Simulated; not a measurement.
**Te7Pd20: one candidate structure**

Aim: relax Te7Pd20 from this start, structure listed in a database for this formula (R-3, No. 148), and see where it ends.

Method: DFT PBE, scalar-relativistic, plane waves, PAW.

### Step 1. The system as given

Symmetry: R-3, No. 148, trigonal system. The conventional cell has a = 11.950 Å, b = 11.950 Å, c = 11.281 Å, α = 90.00°, β = 90.00°, γ = 120.00°. Te (site symmetry -3) is surrounded by 12 Pd at 2.86 to 2.89 Å. Around Te (site symmetry 1) lie 9 Pd at 2.64 to 2.86 Å. Pd (site symmetry 3) is surrounded by 3 Te at 2.68 Å and 7 Pd at 2.70 to 2.91 Å. Pd (site symmetry 1) has 3 Te at 2.68 to 2.86 Å and 6 Pd at 2.85 to 2.96 Å as nearest neighbours. Pd (site symmetry 1) is surrounded by 4 Te at 2.68 to 2.89 Å and 6 Pd at 2.84 to 2.96 Å. Around Pd (site symmetry 1) lie 3 Te at 2.64 to 2.83 Å and 6 Pd at 2.84 to 2.96 Å.

Structure file:

```xyz
27
Lattice="5.9749 3.4496 3.7602 -5.9749 3.4496 3.7602 0.0000 -6.8992 3.7602" Properties=species:S:1:pos:R:3 pbc="T T T"
Te    0.0000    0.0000    0.0000
Te    2.5502   -0.3808    7.7387
Te   -0.9453    2.3990    7.7387
Te   -1.6049   -2.0181    7.7387
Te   -2.5502    0.3808    3.5419
Te    0.9453   -2.3990    3.5419
Te    1.6049    2.0181    3.5419
Pd    0.0000    0.0000    4.2897
Pd    0.0000    0.0000    6.9910
Pd    1.8957   -0.3438    2.1093
Pd   -0.6501    1.8136    2.1093
Pd   -1.2456   -1.4698    2.1093
Pd   -1.8957    0.3438    9.1713
Pd    0.6501   -1.8136    9.1713
Pd    1.2456    1.4698    9.1713
Pd   -3.2193   -3.9662    6.8247
Pd    5.0444   -0.8049    6.8247
Pd   -1.8252    4.7711    6.8247
Pd    3.2193    3.9662    4.4559
Pd   -5.0444    0.8049    4.4559
Pd    1.8252   -4.7711    4.4559
Pd    2.7496   -0.0272    5.1288
Pd   -1.3513    2.3949    5.1288
Pd   -1.3984   -2.3677    5.1288
Pd   -2.7496    0.0272    6.1519
Pd    1.3513   -2.3949    6.1519
Pd    1.3984    2.3677    6.1519
```

### Step 2. Quick check of gap, pressure and forces

Input file input.yaml:

```yaml
crystal:
  lattice:
    - [5.9748831565, 3.4496003988, 3.7602191157]
    - [-5.9748831565, 3.4496003988, 3.7602191157]
    - [0.0, -6.8992007975, 3.7602191157]
  atoms:
    - { symbol: Te, position: [0.0, 0.0, 0.0] }
    - { symbol: Te, position: [0.88102716, 0.4542055, 0.72281752] }
    - { symbol: Te, position: [0.72281752, 0.88102716, 0.4542055] }
    - { symbol: Te, position: [0.4542055, 0.72281752, 0.88102716] }
    - { symbol: Te, position: [0.11897284, 0.5457945, 0.27718248] }
    - { symbol: Te, position: [0.27718248, 0.11897284, 0.5457945] }
    - { symbol: Te, position: [0.5457945, 0.27718248, 0.11897284] }
    - { symbol: Pd, position: [0.38027049, 0.38027049, 0.38027049] }
    - { symbol: Pd, position: [0.61972951, 0.61972951, 0.61972951] }
    - { symbol: Pd, position: [0.32901763, 0.01174043, 0.22020626] }
    - { symbol: Pd, position: [0.22020626, 0.32901763, 0.01174043] }
    - { symbol: Pd, position: [0.01174043, 0.22020626, 0.32901763] }
    - { symbol: Pd, position: [0.67098237, 0.98825957, 0.77979374] }
    - { symbol: Pd, position: [0.77979374, 0.67098237, 0.98825957] }
    - { symbol: Pd, position: [0.98825957, 0.77979374, 0.67098237] }
    - { symbol: Pd, position: [0.14397032, 0.68277074, 0.98824474] }
    - { symbol: Pd, position: [0.98824474, 0.14397032, 0.68277074] }
    - { symbol: Pd, position: [0.68277074, 0.98824474, 0.14397032] }
    - { symbol: Pd, position: [0.85602968, 0.31722926, 0.01175526] }
    - { symbol: Pd, position: [0.01175526, 0.85602968, 0.31722926] }
    - { symbol: Pd, position: [0.31722926, 0.01175526, 0.85602968] }
    - { symbol: Pd, position: [0.68343832, 0.22323876, 0.4572817] }
    - { symbol: Pd, position: [0.4572817, 0.68343832, 0.22323876] }
    - { symbol: Pd, position: [0.22323876, 0.4572817, 0.68343832] }
    - { symbol: Pd, position: [0.31656168, 0.77676124, 0.5427183] }
    - { symbol: Pd, position: [0.5427183, 0.31656168, 0.77676124] }
    - { symbol: Pd, position: [0.77676124, 0.5427183, 0.31656168] }
basis:
  ecutwfc: 420
kpoints:
  mp_grid: { grid: [3, 3, 3] }
hamiltonian:
  xc: pbe
scf:
  occupations: { method: gaussian, width: 0.1 }
  lower_state_search: "off"
output:
  forces: true
  stress: true
  eigenvalues: true
```

Command:

```
dft run input.yaml --threads 8 --pin off --max-ram 20480MiB --backend cpu --events-out ev --progress --plain --runs-dir out
```

Output (excerpt; [...] marks lines left out):

```text
[...]
SCF converged after 8 iterations
Free energy (F): -188324.212663 eV
[...]
E sigma→0 (E₀):  -188324.186167 eV
Entropy (-TS):   -0.052992 eV (-1.963 meV/atom)
Fermi energy:    18.112931 eV
[...]
--- Forces (eV/Å), atoms counted from 1 ---
  atom   1  Te     0.00000000     0.00000000     0.00000000
  atom   2  Te     0.01744010     0.07454355     0.00052496
  atom   3  Te    -0.07327666    -0.02216820     0.00052496
  atom   4  Te     0.05583656    -0.05237535     0.00052496
  atom   5  Te    -0.01744010    -0.07454355    -0.00052496
  atom   6  Te     0.07327666     0.02216820    -0.00052496
  atom   7  Te    -0.05583656     0.05237535    -0.00052496
  atom   8  Pd     0.00000000     0.00000000     0.04730162
[...]
--- Stress (GPa, compression-positive) ---
        2.683179       0.000000       0.000000
       -0.000000       2.683179       0.000000
        0.000000       0.000000       3.097988
  P = ⅓ Tr σ = 2.8214 GPa (28.214 kbar)
--- Band table (eV; the first three rows and the last of 6) ---
[...]
```

It took 11 s on 8 threads of Arm Neoverse V1, shared host; peak memory 3.2 GiB.

From the probe: pressure 2.8 GPa, largest force 0.08 eV/Å, gap on this mesh none (metal). By this gap the next run takes a mesh of 6×6×6.

(Continued in part 2 of 3.)
